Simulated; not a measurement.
# KF: a trial structure relaxed

Aim: relax KF from this start, CaSi type (Cmcm, No. 63), and see where it ends.

Method: DFT PBE, scalar-relativistic, plane waves, PAW.

## (1) The structure to begin with

It takes space group Cmcm (No. 63, orthorhombic). The conventional cell has a = 4.321 Å, b = 10.162 Å, c = 3.681 Å, α = 90.00°, β = 90.00°, γ = 90.00°. K (site symmetry m2m) has 7 F at 2.93 to 3.04 Å as nearest neighbours. Around F (site symmetry m2m) lie 2 F at 2.33 Å and 7 K at 2.93 to 3.04 Å.

Coordinates:

```cif
data_structure
_symmetry_space_group_name_H-M 'P 1'
_symmetry_Int_Tables_number 1
_cell_length_a 5.5211
_cell_length_b 5.5211
_cell_length_c 3.6806
_cell_angle_alpha 90.000
_cell_angle_beta 90.000
_cell_angle_gamma 133.930
_cell_volume 80.80
loop_
_atom_site_label
_atom_site_type_symbol
_atom_site_fract_x
_atom_site_fract_y
_atom_site_fract_z
_atom_site_occupancy
K1 K 0.64000 0.36000 0.25000 1
K2 K 0.36000 0.64000 0.75000 1
F1 F 0.93000 0.07000 0.25000 1
F2 F 0.07000 0.93000 0.75000 1
```

This is candidate A: CaSi type (Cmcm, No. 63).

## (2) A first look at the start (candidate A)

File input.yaml:

```yaml
crystal:
  lattice:
    - [2.160362679, -5.0808529673, 0.0]
    - [2.160362679, 5.0808529673, 0.0]
    - [0.0, 0.0, 3.6806178976]
  atoms:
    - { symbol: K, position: [0.64, 0.36, 0.25] }
    - { symbol: K, position: [0.36, 0.64, 0.75] }
    - { symbol: F, position: [0.93, 0.07, 0.25] }
    - { symbol: F, position: [0.07, 0.93, 0.75] }
basis:
  ecutwfc: 420
kpoints:
  mp_grid: { grid: [4, 4, 6] }
hamiltonian:
  xc: pbe
scf:
  occupations: { method: gaussian, width: 0.1 }
  lower_state_search: "off"
output:
  forces: true
  stress: true
  eigenvalues: true
```

On the command line:

```console
dft run input.yaml --threads 1 --pin off --max-ram 2560MiB --backend cpu --events-out ev --progress --plain --runs-dir out
```

What it wrote, cut to the lines that bear on the results:

```text
Warning: RAYON_NUM_THREADS=1 ignored (pool sized by the plan → 1); use --threads N
[...]
Pseudopotentials: kind: paw
Pseudopotential: K, paw, valence charge 9, recommended cutoff 420 eV (normal), K.paw
Pseudopotential: F, paw, valence charge 7, recommended cutoff 420 eV (normal), F.paw
Functional definition: PBE
[...]
Crystal: 4 atoms, lattice volume = 80.800 Å³
Basis set: ecut = 420 eV, 1587 PW (Γ), exchange–correlation on 80×80×50 points (8 copies of the dense FFT grid, shifted against one another)
Bands: 20, of which v1, the nominal top of the filled ones, is band 16 counted from 1 (15 counted from 0)
Symmetry: 8 space group operations
Space group: Cmcm (ITA 63), of the structure as read, at distance tolerance 4.3e-5 Å
[...]
E sigma→0 (E₀):  -4695.134858 eV
Fermi energy:    4.892648 eV
[...]
--- Forces (eV/Å), atoms counted from 1 ---
  atom   1  K      0.00000000     0.48920159     0.00000000
  atom   2  K      0.00000000    -0.48920159     0.00000000
  atom   3  F      0.00000000     2.69131537     0.00000000
  atom   4  F      0.00000000    -2.69131537     0.00000000
[...]
--- Stress (GPa, compression-positive) ---
      -12.243087       0.000000       0.000000
        0.000000       0.673822       0.000000
        0.000000       0.000000       9.906364
  P = ⅓ Tr σ = -0.5543 GPa (-5.543 kbar)
--- Band table (eV; the first three rows and the last of 28) ---
  k-point 0: bands = ["-25.9891", "-25.8474", "-16.5967", "-15.7896", "-9.7741", "-9.4556", "-9.3334", "-9.1970", "-9.1966", "-9.1293", "1.5687", "1.6603", "1.7665", "2.4544", "2.4941", "3.5233", "6.2536", "8.6035", "10.6570", "10.7454"]
[...]
```

It took 3.1 s on 1 thread of Arm Neoverse V1, shared host; peak memory 0.33 GiB.

From the probe: pressure -0.6 GPa, largest force 2.69 eV/Å, gap on this mesh 2.72 eV. With stress or forces this large, a rough relaxation on a coarse mesh goes ahead of the careful one.

## (3) A loose first relaxation (candidate A)

input.yaml: that of step 2 with these lines changed.

```diff
@@ -23 +23,6 @@
   eigenvalues: true
+relax:
+  adjacent_minimum: "off"
+  f_tol: 0.04
+  max_steps: 70
+  cell: { stress_tol: 0.4 }
```

On the command line:

```console
dft run input.yaml --threads 1 --pin off --max-ram 2560MiB --backend cpu --events-out ev --progress --plain --runs-dir out
```

What it wrote:

```text
Warning: RAYON_NUM_THREADS=1 ignored (pool sized by the plan → 1); use --threads N
Engine: dft, aarch64-unknown-linux-gnu
Pseudopotentials: kind: paw
Pseudopotential: K, paw, valence charge 9, recommended cutoff 420 eV (normal), K.paw
Pseudopotential: F, paw, valence charge 7, recommended cutoff 420 eV (normal), F.paw
Functional definition: PBE
  parameter kappa = 0.804
  parameter beta = 0.06672455060314922
  exchange = pbe_x(kappa = kappa, mu = beta*pi^2/3)
  correlation = pbe_c(beta = beta)
Crystal: 4 atoms, lattice volume = 80.800 Å³
Basis set: ecut = 420 eV, 1587 PW (Γ), exchange–correlation on 80×80×50 points (8 copies of the dense FFT grid, shifted against one another)
Bands: 20, of which v1, the nominal top of the filled ones, is band 16 counted from 1 (15 counted from 0)
Symmetry: 8 space group operations
Space group: Cmcm (ITA 63), of the structure as read, at distance tolerance 4.3e-5 Å
k-points: 28 of 96
Non-local potential: K, projectors of the file, l = 0: 3, l = 1: 2, l = 2: 2
Non-local potential: F, projectors of the file, l = 0: 2, l = 1: 2, l = 2: 1
PAW form: soft (Blöchl's): semilocal exchange-correlation on the pseudo side does not see the compensation charge
PAW one-centre angular grid: K, 110 points (default); XC on 64 Gauss nodes
PAW one-centre angular grid: F, 110 points (default); XC on 64 Gauss nodes
Initial density: superposition of atomic densities (neutral atoms: chi_scale 0, normalization atom), corrected by the library's trained network
Initial wavefunctions: pseudopotential atomic-orbital guess
Functional: x = pbe(κ = 0.804, μ = 0.2195149727645171), c = pbe(β = 0.06672455060314922)
SCF iter   1: F=—  HF=-4695.135697 eV  |F-HF|=—  |Δ(HF+E_count)|=         —  Δρ=1.29e-3  dr2=5.05e-4  ethr=1.77e-3  ⟨swp⟩=6.1  Hψ=2760  notcnv=0
preconditioner: auto → Resta (q_TF=auto, 2.338 Å⁻¹)  ε∞=3.1  [insulator: Δε(μ)=2.703 eV  Ē_g=14.926 eV  σ=0.100 eV  W_gap=1.00  n_scr=20 (ndim 8)  ℏωp=21.9 eV  f_vac=0.101  D(μ)=0.00/eV (n_scr^D=0)  ε∞_Penn≈3.1]
SCF iter   2: F=—  HF=-4695.134764 eV  |F-HF|=—  |Δ(HF+E_count)|=   9.33e-4  Δρ=6.73e-4  dr2=3.59e-4  ethr=1.58e-6  ⟨swp⟩=2.2  Hψ=1241  notcnv=0
SCF iter   3: F=—  HF=-4695.134843 eV  |F-HF|=—  |Δ(HF+E_count)|=   7.90e-5  Δρ=3.13e-4  dr2=4.08e-5  ethr=1.12e-6  ⟨swp⟩=2.0  Hψ=894  notcnv=0
SCF iter   4: F=—  HF=-4695.134861 eV  |F-HF|=—  |Δ(HF+E_count)|=   1.79e-5  Δρ=2.16e-4  dr2=3.04e-5  ethr=1.27e-7  ⟨swp⟩=2.0  Hψ=952  notcnv=0
SCF iter   5: F=—  HF=-4695.134857 eV  |F-HF|=—  |Δ(HF+E_count)|=   3.63e-6  Δρ=3.77e-5  dr2=1.04e-6  ethr=9.50e-8  ⟨swp⟩=2.0  Hψ=736  notcnv=0
SCF iter   6: F=—  HF=-4695.134858 eV  |F-HF|=—  |Δ(HF+E_count)|=   7.87e-7  Δρ=1.25e-5  dr2=1.00e-7  ethr=3.26e-9  ⟨swp⟩=2.2  Hψ=930  notcnv=0
SCF iter   7: F=-4695.134858 eV  HF=-4695.134858 eV  |F-HF|=4.64e-9  |Δ(HF+E_count)|=   1.34e-7  Δρ=2.19e-6  dr2=3.22e-9  ethr=3.13e-10  ⟨swp⟩=5.1  Hψ=2359  notcnv=0
SCF 1 converged in 7 iterations: F = -4695.134858 eV  dr2 = 3.22e-9
relax step   1: F+E_penalty+E_count = -4695.13485812 eV  Δ(F+E_penalty+E_count) = +0.000e0 eV  max|allowed force component| = 2.691e0 eV/Å  Δτ_max = 0.0000 Å  P = -0.554 GPa  Ω = 80.800 Å³  (7 SCF iters, dr2 threshold 1.00e-7 eV, accepted)
Crystal: 4 atoms, lattice volume = 79.750 Å³
Basis set: ecut = 420 eV, 1555 PW (Γ), exchange–correlation on 80×80×50 points (8 copies of the dense FFT grid, shifted against one another)
Initial density: handed on by an earlier stage of this run
Initial wavefunctions: those handed on with the density
iter 1 solved again at ethr=1.61e-3 eV; its pass at ethr=3.10e-3 eV (dr2=5.14e-1 eV) is discarded
SCF iter   1: F=—  HF=-4696.424319 eV  |F-HF|=—  |Δ(HF+E_count)|=         —  Δρ=3.22e-2  dr2=5.15e-1  ethr=1.61e-3  ⟨swp⟩=1.0  Hψ=3542  notcnv=0
preconditioner: auto → Resta (q_TF=auto, 2.343 Å⁻¹)  ε∞=3.0  [insulator: Δε(μ)=4.058 eV  Ē_g=15.414 eV  σ=0.100 eV  W_gap=1.00  n_scr=20 (ndim 8)  ℏωp=22.0 eV  f_vac=0.092  D(μ)=0.00/eV (n_scr^D=0)  ε∞_Penn≈3.0]
SCF iter   2: F=—  HF=-4696.255066 eV  |F-HF|=—  |Δ(HF+E_count)|=   1.69e-1  Δρ=1.38e-2  dr2=8.92e-2  ethr=1.61e-3  ⟨swp⟩=2.0  Hψ=841  notcnv=0
SCF iter   3: F=—  HF=-4696.227859 eV  |F-HF|=—  |Δ(HF+E_count)|=   2.72e-2  Δρ=5.69e-3  dr2=1.49e-2  ethr=2.79e-4  ⟨swp⟩=2.2  Hψ=1006  notcnv=0
SCF iter   4: F=—  HF=-4696.224401 eV  |F-HF|=—  |Δ(HF+E_count)|=   3.46e-3  Δρ=1.50e-3  dr2=5.90e-4  ethr=4.65e-5  ⟨swp⟩=2.0  Hψ=960  notcnv=0
SCF iter   5: F=—  HF=-4696.224474 eV  |F-HF|=—  |Δ(HF+E_count)|=   7.29e-5  Δρ=1.98e-4  dr2=2.38e-5  ethr=1.84e-6  ⟨swp⟩=2.0  Hψ=712  notcnv=0
SCF iter   6: F=—  HF=-4696.224424 eV  |F-HF|=—  |Δ(HF+E_count)|=   4.97e-5  Δρ=4.63e-5  dr2=1.45e-6  ethr=7.45e-8  ⟨swp⟩=2.0  Hψ=724  notcnv=0
SCF iter   7: F=-4696.224426 eV  HF=-4696.224426 eV  |F-HF|=5.39e-8  |Δ(HF+E_count)|=   2.28e-6  Δρ=8.09e-6  dr2=3.34e-8  ethr=1.25e-9  ⟨swp⟩=6.1  Hψ=2752  notcnv=0
SCF 2 converged in 7 iterations: F = -4696.224426 eV  dr2 = 3.34e-8
relax step   2: F+E_penalty+E_count = -4696.22442648 eV  Δ(F+E_penalty+E_count) = -1.090e0 eV  max|allowed force component| = 1.537e0 eV/Å  Δτ_max = 0.1950 Å  P = -1.488 GPa  Ω = 79.750 Å³  energy of the carried Pulay correction = +1.954e-3 eV  (7 SCF iters, dr2 threshold 4.00e-7 eV, accepted)
Crystal: 4 atoms, lattice volume = 76.771 Å³
Basis set: ecut = 420 eV, 1507 PW (Γ), exchange–correlation on 80×80×50 points (8 copies of the dense FFT grid, shifted against one another)
iter 1 solved again at ethr=1.04e-3 eV; its pass at ethr=3.10e-3 eV (dr2=3.34e-1 eV) is discarded
SCF iter   1: F=—  HF=-4696.986829 eV  |F-HF|=—  |Δ(HF+E_count)|=         —  Δρ=2.68e-2  dr2=3.36e-1  ethr=1.04e-3  ⟨swp⟩=1.0  Hψ=3620  notcnv=0
preconditioner: auto → none  [insulator: Δε(μ)=5.009 eV  Ē_g=15.838 eV  σ=0.100 eV  W_gap=1.00  n_scr=12 (ndim 8)  ℏωp=22.4 eV  f_vac=0.076  D(μ)=0.00/eV (n_scr^D=0)  ε∞_Penn≈3.0]
SCF iter   2: F=—  HF=-4696.867160 eV  |F-HF|=—  |Δ(HF+E_count)|=   1.20e-1  Δρ=1.13e-2  dr2=3.80e-2  ethr=1.04e-3  ⟨swp⟩=2.2  Hψ=1000  notcnv=0
SCF iter   3: F=—  HF=-4696.861251 eV  |F-HF|=—  |Δ(HF+E_count)|=   5.91e-3  Δρ=5.51e-3  dr2=1.09e-2  ethr=1.19e-4  ⟨swp⟩=2.0  Hψ=1049  notcnv=0
SCF iter   4: F=—  HF=-4696.859590 eV  |F-HF|=—  |Δ(HF+E_count)|=   1.66e-3  Δρ=2.17e-3  dr2=7.09e-4  ethr=3.39e-5  ⟨swp⟩=2.0  Hψ=931  notcnv=0
SCF iter   5: F=—  HF=-4696.859837 eV  |F-HF|=—  |Δ(HF+E_count)|=   2.47e-4  Δρ=7.34e-4  dr2=6.09e-5  ethr=2.22e-6  ⟨swp⟩=2.0  Hψ=776  notcnv=0
SCF iter   6: F=—  HF=-4696.859901 eV  |F-HF|=—  |Δ(HF+E_count)|=   6.35e-5  Δρ=5.51e-5  dr2=4.73e-7  ethr=1.90e-7  ⟨swp⟩=2.1  Hψ=952  notcnv=0
SCF iter   7: F=-4696.859901 eV  HF=-4696.859901 eV  |F-HF|=7.69e-9  |Δ(HF+E_count)|=   4.13e-7  Δρ=4.44e-6  dr2=7.11e-9  ethr=1.25e-9  ⟨swp⟩=5.6  Hψ=2535  notcnv=0
SCF 3 converged in 7 iterations: F = -4696.859901 eV  dr2 = 7.11e-9
relax step   3: F+E_penalty+E_count = -4696.85990099 eV  Δ(F+E_penalty+E_count) = -6.355e-1 eV  max|allowed force component| = 8.157e-1 eV/Å  Δτ_max = 0.1619 Å  P = -0.521 GPa  Ω = 76.771 Å³  energy of the carried Pulay correction = +7.639e-3 eV  (7 SCF iters, dr2 threshold 4.00e-7 eV, accepted)
[... 12 lines left out ...]
relax step   4: F+E_penalty+E_count = -4697.18583185 eV  Δ(F+E_penalty+E_count) = -3.259e-1 eV  max|allowed force component| = 3.125e-1 eV/Å  Δτ_max = 0.1307 Å  P = +0.540 GPa  Ω = 74.977 Å³  energy of the carried Pulay correction = +1.117e-2 eV  (7 SCF iters, dr2 threshold 4.00e-7 eV, accepted)
[... 12 lines left out ...]
relax step   5: F+E_penalty+E_count = -4697.29650910 eV  Δ(F+E_penalty+E_count) = -1.107e-1 eV  max|allowed force component| = 3.818e-2 eV/Å  Δτ_max = 0.1052 Å  P = +0.459 GPa  Ω = 75.775 Å³  energy of the carried Pulay correction = +9.586e-3 eV  (7 SCF iters, dr2 threshold 4.00e-7 eV, accepted)
[... 10 lines left out ...]
relax step   6: F+E_penalty+E_count = -4697.29720343 eV  Δ(F+E_penalty+E_count) = -6.943e-4 eV  max|allowed force component| = 4.840e-3 eV/Å  Δτ_max = 0.0073 Å  P = +0.149 GPa  Ω = 76.261 Å³  energy of the carried Pulay correction = +8.632e-3 eV  (5 SCF iters, dr2 threshold 4.00e-7 eV, accepted)
[... 11 lines left out ...]
relax step   7: F+E_penalty+E_count = -4697.32339341 eV  Δ(F+E_penalty+E_count) = -2.619e-2 eV  max|allowed force component| = 4.941e-3 eV/Å  Δτ_max = 0.0000 Å  P = +0.652 GPa  Ω = 76.261 Å³  stress off target by 1.16e0 GPa  SCF on the basis re-selected at this cell (its energy is not comparable with the rows above)  (6 SCF iters)
[... 11 lines left out ...]
relax step   8: F+E_penalty+E_count = -4697.32711464 eV  Δ(F+E_penalty+E_count) = -3.721e-3 eV  max|allowed force component| = 2.191e-3 eV/Å  Δτ_max = 0.0036 Å  P = +0.081 GPa  Ω = 77.494 Å³  energy of the carried Pulay correction = -2.341e-3 eV  (5 SCF iters, dr2 threshold 4.00e-7 eV, accepted)
iter 1 solved again at ethr=7.04e-7 eV; its pass at ethr=3.10e-3 eV (dr2=2.25e-4 eV) is discarded
SCF iter   1: F=—  HF=-4697.330275 eV  |F-HF|=—  |Δ(HF+E_count)|=         —  Δρ=1.68e-4  dr2=3.15e-6  ethr=7.04e-7  ⟨swp⟩=3.0  Hψ=4010  notcnv=0
preconditioner: auto → none  [insulator: Δε(μ)=5.845 eV  Ē_g=16.192 eV  σ=0.100 eV  W_gap=1.00  n_scr=14 (ndim 8)  ℏωp=22.3 eV  f_vac=0.090  D(μ)=0.00/eV (n_scr^D=0)  ε∞_Penn≈2.9]
SCF iter   2: F=—  HF=-4697.330191 eV  |F-HF|=—  |Δ(HF+E_count)|=   8.38e-5  Δρ=7.44e-5  dr2=1.18e-6  ethr=9.84e-9  ⟨swp⟩=2.0  Hψ=1008  notcnv=0
SCF iter   3: F=—  HF=-4697.330200 eV  |F-HF|=—  |Δ(HF+E_count)|=   8.36e-6  Δρ=4.19e-5  dr2=3.20e-7  ethr=3.70e-9  ⟨swp⟩=2.0  Hψ=918  notcnv=0
SCF iter   4: F=—  HF=-4697.330202 eV  |F-HF|=—  |Δ(HF+E_count)|=   2.08e-6  Δρ=4.62e-6  dr2=6.06e-9  ethr=1.00e-9  ⟨swp⟩=2.0  Hψ=952  notcnv=0
SCF iter   5: F=-4697.330202 eV  HF=-4697.330202 eV  |F-HF|=2.65e-9  |Δ(HF+E_count)|=   1.43e-8  Δρ=1.58e-6  dr2=5.73e-10  ethr=8.00e-12  ⟨swp⟩=4.1  Hψ=1775  notcnv=0
SCF 9 converged in 5 iterations: F = -4697.330202 eV  dr2 = 5.73e-10
relax step   9: F+E_penalty+E_count = -4697.33020168 eV  Δ(F+E_penalty+E_count) = -3.087e-3 eV  max|allowed force component| = 2.128e-3 eV/Å  Δτ_max = 0.0000 Å  P = +0.161 GPa  Ω = 77.494 Å³  stress off target by 2.14e-1 GPa  SCF on the basis re-selected at this cell (its energy is not comparable with the rows above)  (5 SCF iters)
basis re-selected at this cell: Δ(F+E_penalty+E_count) = -3.087e-3 eV, ΔP = +0.079 GPa vs the last step (what re-selecting the basis moved, of the pressure what is left beyond the Pulay correction that the steps carried, after the strain that the cell walked since its last selection, with what the two solves' SCF thresholds leave and, on support functions, any second-order correction that the steps lacked; it is no measure of the basis error at this ecutwfc). This SCF's stress stands 2.14e-1 GPa from its target on what of the cell is left free (relax.cell.stress_tol is 4.00e-1 GPa) and its largest allowed force component is 2.13e-3 eV/Å (relax.f_tol is 4.00e-2 eV/Å): within both
SCF converged after 5 iterations
Free energy (F): -4697.330202 eV
Harris-Foulkes:  -4697.330202 eV  (|F-HF|=2.65e-9)
Internal energy: -4697.330202 eV  (E = F + TS)
E sigma→0 (E₀):  -4697.330202 eV
Fermi energy:    4.464244 eV
--- Per-component energies (eV) ---
  E_band       = -255.488555
  E_kinetic    = 923.507535
  E_local      = -2223.518790  (includes V_loc(G=0)·N_el)
  E_nonlocal   = 171.793017
  E_hartree    = 799.824966
  E_xc         = -432.594685
  E_vxc        = -537.709795  (∫ρ·V_xc dr)
  E_paw        = -1964.222834  (= ΣΔE_a)
  E_vpaw       = -189.214481  (= ΣTr[D̂ρ^β])
  E_aug_tail   = 0.004125  (compensation charges beyond the density's cutoff)
  E_ewald      = -1972.123537
  E_smearing   = -0.000000  (= −TS)
  E_closure    = -0.000000  (closes the sum)
  Σ components = -4697.330202   (vs F -4697.330202, Δ=0.00e0)
--- Forces (eV/Å), atoms counted from 1 ---
  atom   1  K      0.00000000    -0.00006303     0.00000000
  atom   2  K     -0.00000000     0.00006303     0.00000000
  atom   3  F     -0.00000000     0.00212831     0.00000000
  atom   4  F      0.00000000    -0.00212831     0.00000000
  max |Σ_I F_I| component: 0.00e0 eV/Å
--- Stress (GPa, compression-positive) ---
        0.069435       0.000000       0.000000
        0.000000       0.213685      -0.000000
        0.000000      -0.000000       0.199375
  P = ⅓ Tr σ = 0.1608 GPa (1.608 kbar)
--- Band table (eV; the first three rows and the last of 28) ---
  k-point 0: bands = ["-25.0309", "-24.9089", "-17.1788", "-17.1536", "-8.8859", "-8.5360", "-8.2599", "-8.2582", "-8.2444", "-8.2414", "1.0624", "1.3389", "1.5000", "1.5003", "1.5062", "1.5234", "7.3860", "9.9289", "10.9114", "11.1443"]
  k-point 1: bands = ["-25.0173", "-24.9115", "-17.1933", "-17.1722", "-8.8434", "-8.5164", "-8.2724", "-8.2647", "-8.2472", "-8.2352", "1.0773", "1.2159", "1.3400", "1.4430", "1.4481", "1.4838", "7.8136", "10.1347", "10.9757", "11.0969"]
  k-point 2: bands = ["-24.9839", "-24.9226", "-17.2216", "-17.2101", "-8.7297", "-8.4954", "-8.3339", "-8.2843", "-8.2244", "-8.2174", "0.9859", "1.0116", "1.1697", "1.3310", "1.3337", "1.3790", "8.8514", "10.4480", "10.8631", "11.2531"]
  k-point 27: bands = ["-24.9468", "-24.9468", "-17.2415", "-17.2415", "-8.6334", "-8.6334", "-8.2203", "-8.2203", "-8.2118", "-8.2118", "0.6710", "0.6710", "1.2906", "1.2906", "1.2962", "1.2962", "10.2716", "10.2716", "11.4976", "11.4976"]
--- Relaxed structure (7 steps of the walk, 7 accepted, 2 SCFs on fresh bases) ---
  F+E_penalty+E_count = -4697.33020168 eV   max|allowed force component| = 2.128e-3 eV/Å   (the final SCF, on the basis selected at the relaxed cell)
  cell:  # Å, volume = 77.4936 Å³
    - [1.7729448227616778, -5.473878957422343, 0.0]
    - [1.7729448227616778, 5.473878957422343, 0.0]
    - [0.0, 0.0, 3.99250471390343]
  atoms:
    - { symbol: K, position: [0.627110776101227, 0.3728892238987729, 0.24999999999999997] }
    - { symbol: K, position: [0.3728892238987729, 0.627110776101227, 0.7499999999999999] }
    - { symbol: F, position: [0.8709249433671213, 0.1290750566328785, 0.24999999999999997] }
    - { symbol: F, position: [0.1290750566328785, 0.8709249433671213, 0.7499999999999999] }
```

Wall time 30 s (1 thread of Arm Neoverse V1, shared host); peak memory 0.35 GiB.

The steps of the relaxation:

```csv
step,energy from step 1 (eV/cell),largest force component (eV/Å),pressure (GPa),volume (Å³)
1,0.0000,2.6913,-0.55,80.80
2,-1.0896,1.5371,-1.49,79.75
3,-1.7250,0.8157,-0.52,76.77
4,-2.0510,0.3125,0.54,74.98
5,-2.1617,0.0382,0.46,75.78
6,-2.1623,0.0048,0.15,76.26
7,-2.1885,0.0049,0.65,76.26
8,-2.1923,0.0022,0.08,77.49
9,-2.1953,0.0021,0.16,77.49
```

Step 1 is the start. Steps 7, 9 each repeat the geometry before them on a plane-wave basis chosen anew, so the energy can jump there without any move.

Lengths and angles in the start's conventional setting:

|  | before | after | change |
| --- | --- | --- | --- |
| a (Å) | 4.321 | 3.546 | -17.9 % |
| b (Å) | 10.162 | 10.948 | +7.7 % |
| c (Å) | 3.681 | 3.993 | +8.5 % |
| volume (Å³/atom) | 20.20 | 19.37 | -4.1 % |
| shortest distance (Å) | 2.326 | 2.669 | +14.8 % |
| space group (0.01 Å) | Cmcm | Cmcm | same |

The run keeps the 8 symmetry operations of the start, so it could not have lowered the symmetry.

## (4) Coarse relaxation (candidate A)

File input.yaml:

```yaml
crystal:
  lattice:
    - [1.7729448228, -5.4738789574, 0.0]
    - [1.7729448228, 5.4738789574, 0.0]
    - [0.0, 0.0, 3.9925047139]
  atoms:
    - { symbol: K, position: [0.6271107761, 0.3728892239, 0.25] }
    - { symbol: K, position: [0.3728892239, 0.6271107761, 0.75] }
    - { symbol: F, position: [0.8709249434, 0.1290750566, 0.25] }
    - { symbol: F, position: [0.1290750566, 0.8709249434, 0.75] }
basis:
  ecutwfc: 420
kpoints:
  mp_grid: { grid: [6, 6, 4] }
hamiltonian:
  xc: pbe
scf:
  occupations: { method: gaussian, width: 0.1 }
  lower_state_search: "off"
output:
  forces: true
  stress: true
  eigenvalues: true
relax:
  adjacent_minimum: "off"
  f_tol: 0.04
  max_steps: 70
  cell: { stress_tol: 0.4 }
```

On the command line:

```console
dft run input.yaml --threads 1 --pin off --max-ram 2560MiB --backend cpu --events-out ev --progress --plain --runs-dir out
```

What it wrote, cut to the lines that bear on the results:

```text
Warning: RAYON_NUM_THREADS=1 ignored (pool sized by the plan → 1); use --threads N
[...]
Pseudopotentials: kind: paw
Pseudopotential: K, paw, valence charge 9, recommended cutoff 420 eV (normal), K.paw
Pseudopotential: F, paw, valence charge 7, recommended cutoff 420 eV (normal), F.paw
Functional definition: PBE
[...]
Crystal: 4 atoms, lattice volume = 77.494 Å³
[...]
  cell:  # Å, volume = 77.4936 Å³
    - [1.7729448228, -5.4738789574, 0.0]
    - [1.7729448228, 5.4738789574, 0.0]
    - [0.0, 0.0, 3.9925047139]
  atoms:
    - { symbol: K, position: [0.6271107760999999, 0.37288922389999996, 0.24999999999999997] }
    - { symbol: K, position: [0.37288922389999996, 0.6271107760999999, 0.7499999999999999] }
    - { symbol: F, position: [0.8709249433999999, 0.12907505659999996, 0.24999999999999997] }
    - { symbol: F, position: [0.12907505659999996, 0.8709249433999999, 0.7499999999999999] }
```

It took 7.7 s on 1 thread of Arm Neoverse V1, shared host; peak memory 0.35 GiB.

The steps of the relaxation:

| step | energy from step 1 (eV/cell) | largest force component (eV/Å) | pressure (GPa) | volume (Å³) |
| --- | --- | --- | --- | --- |
| 1 | 0.0000 | 0.0021 | 0.16 | 77.49 |
| 2 | 0.0000 | 0.0021 | 0.16 | 77.49 |

Step 1 is the start. Step 2 repeats the geometry before it on a plane-wave basis chosen anew for that cell, so its energy need not be comparable with the rows above.

Lengths and angles in the start's conventional setting:

|  | before | after | change |
| --- | --- | --- | --- |
| a (Å) | 3.546 | 3.546 | 0.0 % |
| b (Å) | 10.948 | 10.948 | 0.0 % |
| c (Å) | 3.993 | 3.993 | 0.0 % |
| volume (Å³/atom) | 19.37 | 19.37 | 0.0 % |
| shortest distance (Å) | 2.669 | 2.669 | 0.0 % |
| space group (0.01 Å) | Cmcm | Cmcm | same |

Forces and stress were held to the start's 8 operations: a distortion of lower symmetry was not tested.

(Part 1 of 3 ends here.)
